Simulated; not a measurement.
**Ge₂H₃ (doublet): correlated methods under varied settings at distance Ge1–H3 = 1.225 Å**

What do other methods and options give for Ge₂H₃ (doublet) at this geometry, and how long do they take?

Method: the settings change from run to run; program: unnamed code, Gaussian basis.

25 further runs of the same task are left out: 1 for a known fault of the program, 1 for a mislabelled method, 15 that didn't finish, 8 set aside as unsound or not needed.

## 1. What is computed

The geometry derives from a PBE0/def2-TZVP stationary point (not a proven minimum). One bond is set to the value named and the two fragments are kept rigid. No spin-orbit coupling is included. The filled d shell of Ge may be among the frozen orbitals whatever the setting's name suggests; the logs give the count.

5 atoms, charge 0, spin multiplicity 2.

Atoms are counted from 1 here; the program's logs count them from 0.

Bond lengths: Ge1–Ge2 2.405 Å, Ge1–H3 1.225 Å, Ge1–H4 1.548 Å. Angles: Ge2–Ge1–H3 130.0°, Ge2–Ge1–H4 123.8°, H3–Ge1–H4 106.2°.

## 2. MRCISD+Q(relaxed)(3,5)/STO-3G

File in.yaml:

```yaml
crystal:
  periodic: [false, false, false]
  atoms:
    - {symbol: Ge, position_ang: [0.000000, 0.014895, 1.182614]}
    - {symbol: Ge, position_ang: [0.000000, -0.032628, -1.221987]}
    - {symbol: H, position_ang: [0.000000, 0.969265, 1.950601]}
    - {symbol: H, position_ang: [0.000000, -1.253531, 2.069990]}
    - {symbol: H, position_ang: [0.000000, 1.562234, -1.183086]}
basis:
  gaussian: {orbitals: STO-3G}
magnetization: {spin_polarized: false, initial_magnetization: 1}
correlation: {method: fic_mrcisd_q_relaxed, electrons: outside_noble_gas, active_space: {window: {electrons: 3, orbitals: 5}, states: [{multiplicity: 2, weights: [1, 0.5]}]}}
```

The run is started by

```console
$ dft run in.yaml --threads 1 --pin off --events-out ev --progress --plain --max-ram 2393MiB
```

Output, shortened:

```text
Functional definition: HF
  name "HF"
  cite "Fock, Z. Phys. 61, 126 (1930) doi:10.1007/BF01340294"
  parent pbe
[...]
507 factors; integrals over basis functions are off by at most 3.5e-8 eV
[...]
mean field -111706.68515816 eV, -4105.1449620516 hartree, gradient 4.4e-6 eV, S^2 0.750000; 3 other end points of the search recorded, 0 dependent functions left out
reference -111706.68515816 eV, -4105.1449620516 hartree; 34, 33 occupied and 5, 6 virtual orbitals, 507 factors
state -111707.10428517 eV, -4105.1603646853 hartree
state -111706.02485860 eV, -4105.1206964903 hartree
contracted CI cycle   1: correlation 0.00000000 eV, 0.0000000000 hartree, residual 7.61e0 eV
contracted CI cycle   2: correlation -1.66727110 eV, -0.0612710829 hartree, residual 1.57e0 eV
contracted CI cycle   3: correlation -1.73765625 eV, -0.0638576895 hartree, residual 5.09e-1 eV
contracted CI cycle   4: correlation -1.74615154 eV, -0.0641698856 hartree, residual 1.81e-1 eV
contracted CI cycle   5: correlation -1.74710860 eV, -0.0642050568 hartree, residual 5.11e-2 eV
contracted CI cycle   6: correlation -1.74718907 eV, -0.0642080140 hartree, residual 1.45e-2 eV
contracted CI cycle   7: correlation -1.74719484 eV, -0.0642082260 hartree, residual 4.45e-3 eV
contracted CI cycle   8: correlation -1.74719540 eV, -0.0642082467 hartree, residual 1.51e-3 eV
state -111707.10428517 eV, -4105.1603646853 hartree; corrected -111708.95453735 eV, -4105.2283601985 hartree
contracted CI cycle   1: correlation 0.00000000 eV, 0.0000000000 hartree, residual 7.80e0 eV
contracted CI cycle   2: correlation -1.81705287 eV, -0.0667754612 hartree, residual 1.83e0 eV
contracted CI cycle   3: correlation -1.91222629 eV, -0.0702730200 hartree, residual 7.43e-1 eV
contracted CI cycle   4: correlation -1.93091110 eV, -0.0709596742 hartree, residual 3.28e-1 eV
contracted CI cycle   5: correlation -1.93439401 eV, -0.0710876687 hartree, residual 1.23e-1 eV
contracted CI cycle   6: correlation -1.93491819 eV, -0.0711069319 hartree, residual 4.22e-2 eV
contracted CI cycle   7: correlation -1.93499212 eV, -0.0711096490 hartree, residual 1.90e-2 eV
contracted CI cycle   8: correlation -1.93500939 eV, -0.0711102837 hartree, residual 9.29e-3 eV
contracted CI cycle   9: correlation -1.93501327 eV, -0.0711104262 hartree, residual 4.16e-3 eV
contracted CI cycle  10: correlation -1.93501394 eV, -0.0711104508 hartree, residual 1.49e-3 eV
state -111706.02485860 eV, -4105.1206964903 hartree; corrected -111708.10043190 eV, -4105.1969724022 hartree
Total energy: -111708.66983553 eV, -4105.2178975998 hartree
```

It took 1.9 s on 1 thread of AMD EPYC 9R14, shared host.

From the report: 26 determinants; active occupations (of the averaged states) 1.63, 1.18, 0.18, 0.01, 0.00.

## 3. MP2 on UHF/def2-SVP

File in.yaml:

```yaml
crystal:
  periodic: [false, false, false]
  atoms:
    - {symbol: Ge, position_ang: [0.000000, 0.014895, 1.182614]}
    - {symbol: Ge, position_ang: [0.000000, -0.032628, -1.221987]}
    - {symbol: H, position_ang: [0.000000, 0.969265, 1.950601]}
    - {symbol: H, position_ang: [0.000000, -1.253531, 2.069990]}
    - {symbol: H, position_ang: [0.000000, 1.562234, -1.183086]}
basis:
  gaussian: {orbitals: def2-SVP}
magnetization: {spin_polarized: true, initial_magnetization: 1}
correlation: {method: mp2, electrons: outside_noble_gas}
output: {forces: true}
```

The command is unchanged.

Output, shortened:

```text
Functional definition: HF
  name "HF"
  cite "Fock, Z. Phys. 61, 126 (1930) doi:10.1007/BF01340294"
  parent pbe
[...]
785 factors; integrals over basis functions are off by at most 1.5e-3 eV
[...]
mean field -112977.46498805 eV, -4151.8452594346 hartree, gradient 2.8e-6 eV, S^2 0.763290; 2 other end points of the search recorded, 0 dependent functions left out
28 core orbitals not correlated: weight in the atoms' cores, before any rotation towards them, 0.998 or more for the frozen orbitals, at most 0.001 for the correlated occupied ones
reference -112977.46498805 eV, -4151.8452594346 hartree; 6, 5 occupied and 45, 46 virtual orbitals, 785 factors
second order -4.41021476 eV of doubles, -0.00000000 eV of singles
[...]
Total energy: -112981.87520281 eV, -4152.0073318376 hartree
Atom 0 at     0.000000     0.014895     1.182614 Å, force    -0.000000    -8.983285    -6.766257 eV/Å
Atom 1 at     0.000000    -0.032628    -1.221987 Å, force     0.000000     0.041900    -0.147206 eV/Å
Atom 2 at     0.000000     0.969265     1.950601 Å, force     0.000000     9.061991     7.085864 eV/Å
Atom 3 at     0.000000    -1.253531     2.069990 Å, force    -0.000000    -0.045666    -0.174990 eV/Å
Atom 4 at     0.000000     1.562234    -1.183086 Å, force    -0.000000    -0.074939     0.002589 eV/Å
Dipole moment:     0.000000     0.087757     0.241517 e Å
```

It took 4.2 s on 1 thread of AMD EPYC 9R14, shared host.

From the report: ⟨S²⟩ of the determinant 0.763 (pure doublet: 0.75).

## 4. HF/cc-pVDZ

in.yaml, as its differences from that of step 3:

```diff
@@ -9,5 +9,6 @@
 basis:
-  gaussian: {orbitals: def2-SVP}
-magnetization: {spin_polarized: true, initial_magnetization: 1}
-correlation: {method: mp2, electrons: outside_noble_gas}
-output: {forces: true}
+  gaussian: {orbitals: cc-pVDZ}
+magnetization: {spin_polarized: false, initial_magnetization: 1}
+hamiltonian: {xc: hf}
+scf: {lower_state_search: light}
+output: {forces: true, orbitals: {seedname: orbitals}}
```

Same command.

Output, shortened:

```text
Functional definition: HF
  name "HF"
  cite "Fock, Z. Phys. 61, 126 (1930) doi:10.1007/BF01340294"
  parent pbe
[...]
784 factors; integrals over basis functions are off by at most 1.2e-3 eV
[...]
mean field -112990.01388165 eV, -4152.3064227687 hartree, gradient 1.9e-5 eV, S^2 0.750000; 0 other end points of the search recorded, 0 dependent functions left out
[...]
reference -112990.01388165 eV, -4152.3064227687 hartree; 34, 33 occupied and 35, 36 virtual orbitals, 784 factors
Total energy: -112990.01388165 eV, -4152.3064227687 hartree
Atom 0 at     0.000000     0.014895     1.182614 Å, force     0.000000    -9.045011    -6.596008 eV/Å
Atom 1 at     0.000000    -0.032628    -1.221987 Å, force     0.000000     0.177621    -0.015408 eV/Å
Atom 2 at     0.000000     0.969265     1.950601 Å, force    -0.000000     9.025699     6.954125 eV/Å
Atom 3 at     0.000000    -1.253531     2.069990 Å, force     0.000000    -0.050456    -0.215797 eV/Å
Atom 4 at     0.000000     1.562234    -1.183086 Å, force    -0.000000    -0.107854    -0.126911 eV/Å
Dipole moment:    -0.000000     0.089693     0.182812 e Å
```

Run time: 2 s. Hardware: 1 thread of AMD EPYC 9R14, shared host.

## 5. BCCD(T) on UHF/STO-3G

in.yaml, as its differences from that of step 4:

```diff
@@ -9,6 +9,4 @@
 basis:
-  gaussian: {orbitals: cc-pVDZ}
-magnetization: {spin_polarized: false, initial_magnetization: 1}
-hamiltonian: {xc: hf}
-scf: {lower_state_search: light}
-output: {forces: true, orbitals: {seedname: orbitals}}
+  gaussian: {orbitals: STO-3G}
+magnetization: {spin_polarized: true, initial_magnetization: 1}
+correlation: {method: bccd_t, electrons: outside_noble_gas}
```

Launched as before.

Output, shortened:

```text
Functional definition: HF
  name "HF"
  cite "Fock, Z. Phys. 61, 126 (1930) doi:10.1007/BF01340294"
  parent pbe
[...]
394 factors; integrals over basis functions are off by at most 3.1e-5 eV
[...]
mean field -111706.75092706 eV, -4105.1473790143 hartree, gradient 2.7e-6 eV, S^2 0.787748; 10 other end points of the search recorded, 0 dependent functions left out
determinant -111706.75092706 eV, -4105.1473790143 hartree, with singles and doubles -111708.89613503 eV, -4105.2262139530 hartree
determinant -111705.89239424 eV, -4105.1158285150 hartree, with singles and doubles -111707.94273366 eV, -4105.1911770988 hartree
determinant -111705.29032004 eV, -4105.0937026961 hartree, with singles and doubles -111708.32844934 eV, -4105.2053518886 hartree
determinant -111705.08445473 eV, -4105.0861372858 hartree, with singles and doubles -111707.77300552 eV, -4105.1849397048 hartree
determinant -111704.49997470 eV, -4105.0646580406 hartree, with singles and doubles -111708.04759353 eV, -4105.1950306281 hartree
determinant -111703.98582420 eV, -4105.0457633584 hartree, with singles and doubles -111706.51998432 eV, -4105.1388920250 hartree
28 core orbitals not correlated, not the lowest: weight in the atoms' cores, before any rotation towards them, 0.618 or more for the frozen orbitals, at most 0.551 for the correlated occupied ones
reference -111706.75092706 eV, -4105.1473790143 hartree; 6, 5 occupied and 5, 6 virtual orbitals, 394 factors
second order -1.39423218 eV of doubles, -0.00000000 eV of singles
cycle   1  -2.14956689 eV  change   -4.4e-3 eV  update   7.2e-3
[...]
cycle  13  -2.14539123 eV  change    1.3e-6 eV  update   5.2e-6
perturbative correction -0.02627984 eV, -0.0009657664 hartree
Total energy: -111708.92259814 eV, -4105.2271864542 hartree
```

Run time: 3.4 s. Hardware: 1 thread of AMD EPYC 9R14, shared host.

From the report: ⟨S²⟩ of the determinant 0.788 (pure doublet: 0.75); correlation -2.1717 eV; largest double amplitude 0.08.

## 6. MP2 on ROHF/STO-3G

in.yaml, as its differences from that of step 5:

```diff
@@ -10,3 +10,5 @@
   gaussian: {orbitals: STO-3G}
-magnetization: {spin_polarized: true, initial_magnetization: 1}
-correlation: {method: bccd_t, electrons: outside_noble_gas}
+magnetization: {spin_polarized: false, initial_magnetization: 1}
+correlation: {method: mp2, electrons: all}
+accuracy: high
+output: {forces: true}
```

The command is unchanged.

Output, shortened:

```text
Functional definition: HF
  name "HF"
  cite "Fock, Z. Phys. 61, 126 (1930) doi:10.1007/BF01340294"
  parent pbe
[...]
530 factors; integrals over basis functions are off by at most 1.6e-8 eV
[...]
mean field -111706.68515823 eV, -4105.1449620544 hartree, gradient 1.9e-8 eV, S^2 0.750000; 3 other end points of the search recorded, 0 dependent functions left out
[...]
reference -111706.68515823 eV, -4105.1449620544 hartree; 34, 33 occupied and 5, 6 virtual orbitals, 530 factors
second order -1.65601071 eV of doubles, -0.02995718 eV of singles
[...]
Total energy: -111708.37112613 eV, -4105.2069202317 hartree
Atom 0 at     0.000000     0.014895     1.182614 Å, force    -0.000000    -5.502262    -2.899627 eV/Å
Atom 1 at     0.000000    -0.032628    -1.221987 Å, force     0.000000     1.858925     1.437204 eV/Å
Atom 2 at     0.000000     0.969265     1.950601 Å, force     0.000000     4.072157     2.934887 eV/Å
Atom 3 at     0.000000    -1.253531     2.069990 Å, force    -0.000000     1.351701    -1.283761 eV/Å
Atom 4 at     0.000000     1.562234    -1.183086 Å, force     0.000000    -1.780522    -0.188702 eV/Å
Dipole moment:     0.000000     0.060119     0.021982 e Å
```

It took 2.1 s on 1 thread of AMD EPYC 9R14, shared host.

(Continued in part 2 of 2.)
